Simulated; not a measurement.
# Ag: relaxing cell and atoms and elastic constants

Aim: for Ag, 2 runs in a chain (relaxing cell and atoms and elastic constants).

Computed with an electronic-structure code (DFT PBE, scalar-relativistic, plane waves, PAW, unless a step's input says otherwise).

**Experimental background.**

“Reaction selectivity of homochiral versus heterochiral intermolecular reactions of prochiral terminal alkynes on surfaces”, 2019, pmc:6739358 quotes, for a bulk crystal of Ag: lattice constant a 4.086 Å.

How close the calculation comes is told below.

## (1) The starting structure

The structure is cubic, space group Fm-3m (No. 225). The conventional cell has a = 4.085 Å, b = 4.085 Å, c = 4.085 Å, α = 90.00°, β = 90.00°, γ = 90.00°. Around Ag (site symmetry m-3m) lie 12 Ag at 2.89 Å.

As a file:

```xyz
1
Lattice="0.0000 2.0427 2.0427 2.0427 0.0000 2.0427 2.0427 2.0427 0.0000" Properties=species:S:1:pos:R:3 pbc="T T T"
Ag    0.0000    0.0000    0.0000
```

The structure rests on an entry of the Crystallography Open Database; cell or positions may have been set otherwise for this series.

## (2) Relaxing cell and atoms: Ag, no spin

File input.yaml:

```yaml
crystal:
  lattice:
    - [0.0, 2.04275, 2.04275]
    - [2.04275, 0.0, 2.04275]
    - [2.04275, 2.04275, 0.0]
  atoms:
    - { symbol: Ag, position: [0.0, 0.0, 0.0] }
scf:
  occupations: { method: gaussian, width: 0.2 }
output:
  forces: true
  stress: true
  eigenvalues: true
  write_density: true
  write_potential: true
  elf: true
  volumetric_format: npy
hamiltonian:
  xc: pbe
relax:
  f_tol: 0.001
  max_steps: 60
  cell: { stress_tol: 0.03 }
kpoints:
  mp_grid: { grid: [28, 28, 28] }
```

The run is started by

```
$ dft run input.yaml --threads 8 --pin off --max-ram 16384MiB --backend cpu --events-out ev --progress --plain --runs-dir out
```

Output:

```text
Warning: RAYON_NUM_THREADS=8 ignored (pool sized by the plan → 8); use --threads N
Engine: dft, x86_64-unknown-linux-gnu
Pseudopotentials: kind: paw
Pseudopotential: Ag, paw, valence charge 19, recommended cutoff 420 eV (normal), Ag.paw
Functional definition: PBE
  parameter kappa = 0.804
  parameter beta = 0.06672455060314922
  exchange = pbe_x(kappa = kappa, mu = beta*pi^2/3)
  correlation = pbe_c(beta = beta)
Crystal: 1 atoms, lattice volume = 17.048 Å³
Basis set: ecut = 420 eV, 331 PW (Γ), exchange–correlation on 40×40×40 points (8 copies of the dense FFT grid, shifted against one another)
Bands: 14, of which v1, the nominal top of the filled ones, is band 10 counted from 1 (9 counted from 0)
Symmetry: 48 space group operations
Space group: Fm-3m (ITA 225), of the structure as read, at distance tolerance 2.6e-5 Å
k-points: 624 of 21952
Non-local potential: Ag, projectors of the file, l = 0: 3, l = 1: 2, l = 2: 2, l = 3: 1
PAW form: soft (Blöchl's): semilocal exchange-correlation on the pseudo side does not see the compensation charge
PAW one-centre angular grid: Ag, 590 points (default); XC on 64 Gauss nodes
Initial density: superposition of atomic densities (neutral atoms: chi_scale 0, normalization atom), corrected by the library's trained network
Initial wavefunctions: pseudopotential atomic-orbital guess
Functional: x = pbe(κ = 0.804, μ = 0.2195149727645171), c = pbe(β = 0.06672455060314922)
SCF iter   1: F=—  HF=-7590.545308 eV  |F-HF|=—  |Δ(HF+E_count)|=         —  Δρ=8.24e-4  dr2=1.41e-5  ethr=1.77e-3  ⟨swp⟩=4.0  Hψ=41508  notcnv=0
preconditioner: auto → none  [metal: Δε(μ)=0.042 eV  Ē_g=16.253 eV  σ=0.200 eV  W_gap=0.12  n_scr=8 (ndim 8)  ℏωp=29.8 eV  f_vac=0.000  D(μ)=0.24/eV (n_scr^D=0)  sad-step TF]
SCF iter   2: F=—  HF=-7590.545495 eV  |F-HF|=—  |Δ(HF+E_count)|=   1.87e-4  Δρ=4.65e-4  dr2=5.13e-6  ethr=7.41e-8  ⟨swp⟩=2.2  Hψ=19868  notcnv=0
SCF iter   3: F=—  HF=-7590.545537 eV  |F-HF|=—  |Δ(HF+E_count)|=   4.24e-5  Δρ=1.73e-4  dr2=4.57e-6  ethr=2.70e-8  ⟨swp⟩=2.0  Hψ=13889  notcnv=0
SCF iter   4: F=—  HF=-7590.545536 eV  |F-HF|=—  |Δ(HF+E_count)|=   1.28e-6  Δρ=5.35e-5  dr2=3.77e-7  ethr=2.40e-8  ⟨swp⟩=2.2  Hψ=11821  notcnv=0
iter 5 did not close the SCF: its close was put off for the readings that it lacked (scf_convergence_deferred on its scf_iter line)
SCF iter   5: F=-7590.545536 eV  HF=-7590.545536 eV  |F-HF|=5.27e-9  |Δ(HF+E_count)|=   2.32e-8  Δρ=1.12e-5  dr2=1.41e-8  ethr=1.98e-9  ⟨swp⟩=2.0  Hψ=11971  notcnv=0
SCF iter   6: F=-7590.545536 eV  HF=-7590.545536 eV  |F-HF|=1.81e-9  |Δ(HF+E_count)|=   2.24e-9  Δρ=3.86e-6  dr2=2.48e-9  ethr=7.41e-11  ⟨swp⟩=4.9  Hψ=43143  notcnv=0
SCF 1 converged in 6 iterations: F = -7590.545536 eV  dr2 = 2.48e-9
relax step   1: F+E_penalty+E_count = -7590.54553604 eV  Δ(F+E_penalty+E_count) = +0.000e0 eV  max|allowed force component| = 0.000e0 eV/Å  Δτ_max = 0.0000 Å  P = +4.699 GPa  Ω = 17.048 Å³  (6 SCF iters, dr2 threshold 1.00e-7 eV, accepted)
Crystal: 1 atoms, lattice volume = 18.407 Å³
Basis set: ecut = 420 eV, 339 PW (Γ), exchange–correlation on 40×40×40 points (8 copies of the dense FFT grid, shifted against one another)
Initial density: handed on by an earlier stage of this run
Initial wavefunctions: those handed on with the density
iter 1 solved again at ethr=6.06e-5 eV; its pass at ethr=3.10e-3 eV (dr2=1.15e-2 eV) is discarded
SCF iter   1: F=—  HF=-7590.554544 eV  |F-HF|=—  |Δ(HF+E_count)|=         —  Δρ=7.41e-3  dr2=1.17e-2  ethr=6.06e-5  ⟨swp⟩=1.0  Hψ=57429  notcnv=0
preconditioner: auto → none  [metal: Δε(μ)=0.011 eV  Ē_g=15.569 eV  σ=0.200 eV  W_gap=0.03  n_scr=8 (ndim 8)  ℏωp=28.7 eV  f_vac=0.000  D(μ)=0.27/eV (n_scr^D=0)]
SCF iter   2: F=—  HF=-7590.551972 eV  |F-HF|=—  |Δ(HF+E_count)|=   2.57e-3  Δρ=4.57e-3  dr2=2.18e-3  ethr=6.06e-5  ⟨swp⟩=2.1  Hψ=12426  notcnv=0
SCF iter   3: F=—  HF=-7590.551302 eV  |F-HF|=—  |Δ(HF+E_count)|=   6.70e-4  Δρ=1.17e-3  dr2=1.38e-4  ethr=1.15e-5  ⟨swp⟩=2.3  Hψ=13021  notcnv=0
SCF iter   4: F=—  HF=-7590.551273 eV  |F-HF|=—  |Δ(HF+E_count)|=   2.96e-5  Δρ=9.99e-5  dr2=6.29e-7  ethr=7.28e-7  ⟨swp⟩=1.9  Hψ=12546  notcnv=0
SCF iter   5: F=—  HF=-7590.551263 eV  |F-HF|=—  |Δ(HF+E_count)|=   9.48e-6  Δρ=8.52e-6  dr2=3.97e-9  ethr=5.26e-10  ⟨swp⟩=7.9  Hψ=56049  notcnv=0
SCF iter   6: F=-7590.551263 eV  HF=-7590.551263 eV  |F-HF|=5.46e-12  |Δ(HF+E_count)|=   5.73e-9  Δρ=2.61e-7  dr2=3.04e-12  ethr=2.09e-11  ⟨swp⟩=3.9  Hψ=40582  notcnv=0
SCF 2 converged in 6 iterations: F = -7590.551263 eV  dr2 = 3.04e-12
relax step   2: F+E_penalty+E_count = -7590.55126318 eV  Δ(F+E_penalty+E_count) = -5.727e-3 eV  max|allowed force component| = 0.000e0 eV/Å  Δτ_max = 0.0000 Å  P = -2.589 GPa  Ω = 18.407 Å³  energy of the carried Pulay correction = -5.568e-4 eV  (6 SCF iters, dr2 threshold 1.00e-7 eV, accepted)
Crystal: 1 atoms, lattice volume = 17.900 Å³
iter 1 solved again at ethr=8.47e-6 eV; its pass at ethr=3.10e-3 eV (dr2=1.61e-3 eV) is discarded
SCF iter   1: F=—  HF=-7590.556572 eV  |F-HF|=—  |Δ(HF+E_count)|=         —  Δρ=2.69e-3  dr2=1.48e-3  ethr=8.47e-6  ⟨swp⟩=1.3  Hψ=56045  notcnv=0
preconditioner: auto → none  [metal: Δε(μ)=0.008 eV  Ē_g=15.745 eV  σ=0.200 eV  W_gap=0.02  n_scr=8 (ndim 8)  ℏωp=29.1 eV  f_vac=0.000  D(μ)=0.26/eV (n_scr^D=0)]
SCF iter   2: F=—  HF=-7590.556249 eV  |F-HF|=—  |Δ(HF+E_count)|=   3.23e-4  Δρ=1.61e-3  dr2=2.63e-4  ethr=7.77e-6  ⟨swp⟩=2.1  Hψ=12433  notcnv=0
SCF iter   3: F=—  HF=-7590.556160 eV  |F-HF|=—  |Δ(HF+E_count)|=   8.96e-5  Δρ=4.06e-4  dr2=1.57e-5  ethr=1.39e-6  ⟨swp⟩=2.3  Hψ=13022  notcnv=0
SCF iter   4: F=—  HF=-7590.556157 eV  |F-HF|=—  |Δ(HF+E_count)|=   2.42e-6  Δρ=3.26e-5  dr2=6.43e-8  ethr=5.26e-10  ⟨swp⟩=6.0  Hψ=48557  notcnv=0
SCF iter   5: F=-7590.556157 eV  HF=-7590.556157 eV  |F-HF|=4.51e-10  |Δ(HF+E_count)|=   3.53e-8  Δρ=2.78e-6  dr2=4.04e-10  ethr=3.38e-10  ⟨swp⟩=5.0  Hψ=46907  notcnv=0
SCF 3 converged in 5 iterations: F = -7590.556157 eV  dr2 = 4.04e-10
relax step   3: F+E_penalty+E_count = -7590.55615744 eV  Δ(F+E_penalty+E_count) = -4.894e-3 eV  max|allowed force component| = 0.000e0 eV/Å  Δτ_max = 0.0000 Å  P = -0.302 GPa  Ω = 17.900 Å³  energy of the carried Pulay correction = -3.542e-4 eV  (5 SCF iters, dr2 threshold 1.00e-7 eV, accepted)
Crystal: 1 atoms, lattice volume = 17.836 Å³
iter 1 solved again at ethr=1.03e-7 eV; its pass at ethr=3.10e-3 eV (dr2=1.96e-5 eV) is discarded
SCF iter   1: F=—  HF=-7590.556247 eV  |F-HF|=—  |Δ(HF+E_count)|=         —  Δρ=3.51e-4  dr2=2.51e-5  ethr=1.03e-7  ⟨swp⟩=2.1  Hψ=54120  notcnv=0
preconditioner: auto → none  [metal: Δε(μ)=0.007 eV  Ē_g=15.801 eV  σ=0.200 eV  W_gap=0.02  n_scr=8 (ndim 8)  ℏωp=29.2 eV  f_vac=0.000  D(μ)=0.26/eV (n_scr^D=0)]
SCF iter   2: F=—  HF=-7590.556242 eV  |F-HF|=—  |Δ(HF+E_count)|=   4.92e-6  Δρ=2.12e-4  dr2=4.49e-6  ethr=1.03e-7  ⟨swp⟩=2.1  Hψ=12573  notcnv=0
SCF iter   3: F=—  HF=-7590.556241 eV  |F-HF|=—  |Δ(HF+E_count)|=   1.41e-6  Δρ=5.44e-5  dr2=2.79e-7  ethr=2.36e-8  ⟨swp⟩=2.3  Hψ=12908  notcnv=0
SCF iter   4: F=-7590.556241 eV  HF=-7590.556241 eV  |F-HF|=6.44e-10  |Δ(HF+E_count)|=   5.14e-8  Δρ=4.31e-6  dr2=1.09e-9  ethr=5.26e-10  ⟨swp⟩=6.0  Hψ=38513  notcnv=0
SCF 4 converged in 4 iterations: F = -7590.556241 eV  dr2 = 1.09e-9
relax step   4: F+E_penalty+E_count = -7590.55624051 eV  Δ(F+E_penalty+E_count) = -8.307e-5 eV  max|allowed force component| = 0.000e0 eV/Å  Δτ_max = 0.0000 Å  P = +0.024 GPa  Ω = 17.836 Å³  energy of the carried Pulay correction = -3.278e-4 eV  (4 SCF iters, dr2 threshold 1.00e-7 eV, accepted)
Initial wavefunctions: pseudopotential atomic-orbital guess (no wavefunctions were taken with the density)
iter 1 solved again at ethr=2.41e-9 eV; its pass at ethr=3.10e-3 eV (dr2=4.57e-7 eV) is discarded
SCF iter   1: F=—  HF=-7590.556521 eV  |F-HF|=—  |Δ(HF+E_count)|=         —  Δρ=1.40e-4  dr2=5.11e-7  ethr=2.41e-9  ⟨swp⟩=3.3  Hψ=67349  notcnv=0
preconditioner: auto → none  [metal: Δε(μ)=0.006 eV  Ē_g=15.804 eV  σ=0.200 eV  W_gap=0.02  n_scr=8 (ndim 8)  ℏωp=29.2 eV  f_vac=0.000  D(μ)=0.26/eV (n_scr^D=0)]
SCF iter   2: F=—  HF=-7590.556524 eV  |F-HF|=—  |Δ(HF+E_count)|=   3.34e-6  Δρ=6.47e-5  dr2=1.44e-7  ethr=2.41e-9  ⟨swp⟩=2.7  Hψ=14806  notcnv=0
SCF iter   3: F=—  HF=-7590.556525 eV  |F-HF|=—  |Δ(HF+E_count)|=   7.60e-7  Δρ=2.86e-5  dr2=2.68e-8  ethr=7.58e-10  ⟨swp⟩=2.3  Hψ=11831  notcnv=0
SCF iter   4: F=—  HF=-7590.556525 eV  |F-HF|=—  |Δ(HF+E_count)|=   1.66e-7  Δρ=3.43e-6  dr2=3.91e-10  ethr=1.41e-10  ⟨swp⟩=2.8  Hψ=14568  notcnv=0
SCF iter   5: F=-7590.556525 eV  HF=-7590.556525 eV  |F-HF|=1.82e-12  |Δ(HF+E_count)|=   3.06e-9  Δρ=4.97e-8  dr2=1.24e-13  ethr=1.00e-12  ⟨swp⟩=3.2  Hψ=35688  notcnv=0
SCF 5 converged in 5 iterations: F = -7590.556525 eV  dr2 = 1.24e-13
relax step   5: F+E_penalty+E_count = -7590.55652510 eV  Δ(F+E_penalty+E_count) = -2.846e-4 eV  max|allowed force component| = 0.000e0 eV/Å  Δτ_max = 0.0000 Å  P = +0.005 GPa  Ω = 17.836 Å³  stress off target by 5.13e-3 GPa  SCF on the basis re-selected at this cell (its energy is not comparable with the rows above)  (5 SCF iters)
basis re-selected at this cell: Δ(F+E_penalty+E_count) = -2.846e-4 eV, ΔP = -0.019 GPa vs the last step (what re-selecting the basis moved, of the pressure what is left beyond the Pulay correction that the steps carried, after the strain that the cell walked since its last selection, with what the two solves' SCF thresholds leave and, on support functions, any second-order correction that the steps lacked; it is no measure of the basis error at this ecutwfc). This SCF's stress stands 5.13e-3 GPa from its target on what of the cell is left free (relax.cell.stress_tol is 3.00e-2 GPa) and its largest allowed force component is 0.00e0 eV/Å (relax.f_tol is 1.00e-3 eV/Å): within both
SCF converged after 5 iterations
Free energy (F): -7590.556525 eV
Harris-Foulkes:  -7590.556525 eV  (|F-HF|=1.82e-12)
Internal energy: -7590.551336 eV  (E = F + TS)
E sigma→0 (E₀):  -7590.553930 eV
Entropy (-TS):   -0.005189 eV (-5.189 meV/atom)
Fermi energy:    16.419876 eV
--- Per-component energies (eV) ---
  E_band       = -250.632156
  E_kinetic    = 526.974477
  E_local      = -2263.727001  (includes V_loc(G=0)·N_el)
  E_nonlocal   = 80.036815
  E_hartree    = 1026.148457
  E_xc         = -184.725379
  E_vxc        = -234.700462  (∫ρ·V_xc dr)
  E_paw        = -3902.010788  (= ΣΔE_a)
  E_vpaw       = -411.513239  (= ΣTr[D̂ρ^β])
  E_aug_tail   = 0.000328  (compensation charges beyond the density's cutoff)
  E_ewald      = -2873.248244
  E_smearing   = -0.005189  (= −TS)
  E_closure    = -0.000000  (closes the sum)
  Σ components = -7590.556525   (vs F -7590.556525, Δ=0.00e0)
--- Forces (eV/Å), atoms counted from 1 ---
  atom   1  Ag    -0.00000000     0.00000000    -0.00000000
  max |Σ_I F_I| component: 9.04e-32 eV/Å
--- Stress (GPa, compression-positive) ---
        0.005128       0.000000       0.000000
        0.000000       0.005128       0.000000
        0.000000      -0.000000       0.005128
  P = ⅓ Tr σ = 0.0051 GPa (0.051 kbar)
--- Band table (eV; the first three rows and the last of 624) ---
  k-point 0: bands = ["-75.4853", "-38.8905", "-38.8905", "-38.8905", "8.9090", "11.7374", "11.7374", "11.7374", "12.6960", "12.6960", "32.1578", "35.4818", "35.4818", "35.4818"]
  k-point 1: bands = ["-75.4851", "-38.8922", "-38.8907", "-38.8907", "8.9478", "11.7286", "11.7480", "11.7480", "12.6919", "12.6919", "32.1658", "35.1080", "35.4944", "35.4944"]
  k-point 2: bands = ["-75.4846", "-38.8973", "-38.8915", "-38.8915", "9.0627", "11.7045", "11.7782", "11.7782", "12.6812", "12.6812", "32.1488", "34.2571", "35.5283", "35.5283"]
  k-point 623: bands = ["-75.4671", "-38.9822", "-38.9822", "-38.9441", "10.9251", "11.4913", "11.4913", "12.7085", "13.6282", "22.1510", "22.1510", "23.0419", "24.3063", "38.4491"]
--- Relaxed structure (4 steps of the walk, 4 accepted, 1 SCFs on fresh bases) ---
  F+E_penalty+E_count = -7590.55652510 eV   max|allowed force component| = 0.000e0 eV/Å   (the final SCF, on the basis selected at the relaxed cell)
  cell:  # Å, volume = 17.8355 Å³
    - [-1.0111128877777185e-34, 2.0737296432809877, 2.0737296432809877]
    - [2.0737296432809877, -2.5108639919913225e-34, 2.0737296432809877]
    - [2.0737296432809877, 2.0737296432809877, -1.738596668255585e-34]
  atoms:
    - { symbol: Ag, position: [0.0, 0.0, 0.0] }
```

It took 16 s on 8 threads of Intel Xeon at 2.50GHz (Skylake/Cascade Lake), shared host; peak memory 0.51 GiB.

Step by step:

| step | E - E(step 1) (eV/cell) | largest force component (eV/Å) | pressure (GPa) | volume (Å³) |
| --- | --- | --- | --- | --- |
| 1 | 0.0000 | 0.0000 | 4.70 | 17.05 |
| 2 | -0.0057 | 0.0000 | -2.59 | 18.41 |
| 3 | -0.0106 | 0.0000 | -0.30 | 17.90 |
| 4 | -0.0107 | 0.0000 | 0.02 | 17.84 |
| 5 | -0.0110 | 0.0000 | 0.01 | 17.84 |

Step 1 is the start. Step 5 repeats the geometry before it on a plane-wave basis chosen anew for that cell, so its energy need not be comparable with the rows above.

Lengths and angles in the start's conventional setting:

|  | before | after | change |
| --- | --- | --- | --- |
| a (Å) | 4.085 | 4.147 | +1.5 % |
| b (Å) | 4.085 | 4.147 | +1.5 % |
| c (Å) | 4.085 | 4.147 | +1.5 % |
| volume (Å³/atom) | 17.05 | 17.84 | +4.6 % |
| shortest distance (Å) | 2.889 | 2.933 | +1.5 % |
| space group (0.01 Å) | Fm-3m | Fm-3m | same |

Forces and stress were held to the start's 48 operations: a distortion of lower symmetry was not tested.

The maps below are laid out on this run's own conventional cell (a, b, c = 4.147, 4.147, 4.147 Å).

Density in a lattice plane of the grid's cell (edges 4.15 and 4.15 Å, at 0.000 of the third edge), which holds Ag.

Ten even steps from ' ' (0.09 e/Å³) to '@' (21.11 e/Å³):
```
%%##++--..                              ..--++##
++==--::                                  ::--==
::::..                                      ..::
                                                
                                                
                                                
                    ..::::::..                  
                  ::--==++==--::                
                ..--++##%%##++--..              
                ..--**%%@@%%**--..              
                ..--++##%%##++--..              
                  ::--==++==--::                
                    ..::::::..                  
                                                
                                                
                                                
::::..                                      ..::
++==--::                                  ::--==
%%##++--..                              ..--++##
@@%%**--..                              ..--**%%
```
Columns run along the first of these edges and rows up along the second, over one cell in 24 and 20 even steps from the bottom left corner. Atoms in the plane (fractional): Ag at (0.00, 0.00), Ag at (0.50, 0.50).

ELF in the same plane.

Ten even steps from '0' (0.16) to '9' (0.87):
```
987542100000000000124578
766431000000000000013466
554321000000000000012345
332100000000000000000123
110000000001110000000001
000000000123332100000000
000000012345554321000000
000000013466766431000000
000000124578987542100000
000000134679997643100000
000000124578987542100000
000000013466766431000000
000000012345554321000000
000000000123332100000000
110000000001110000000001
332100000000000000000123
554321000000000000012345
766431000000000000013466
987542100000000000124578
997643100000000000134679
```
Columns run along the first of these edges and rows up along the second, over one cell in 24 and 20 even steps from the bottom left corner. Atoms in the plane (fractional): Ag at (0.00, 0.00), Ag at (0.50, 0.50).

Both are smooth fields of the valence electrons: close to the nuclei they are not physical.

(Continued in part 2 of 2.)
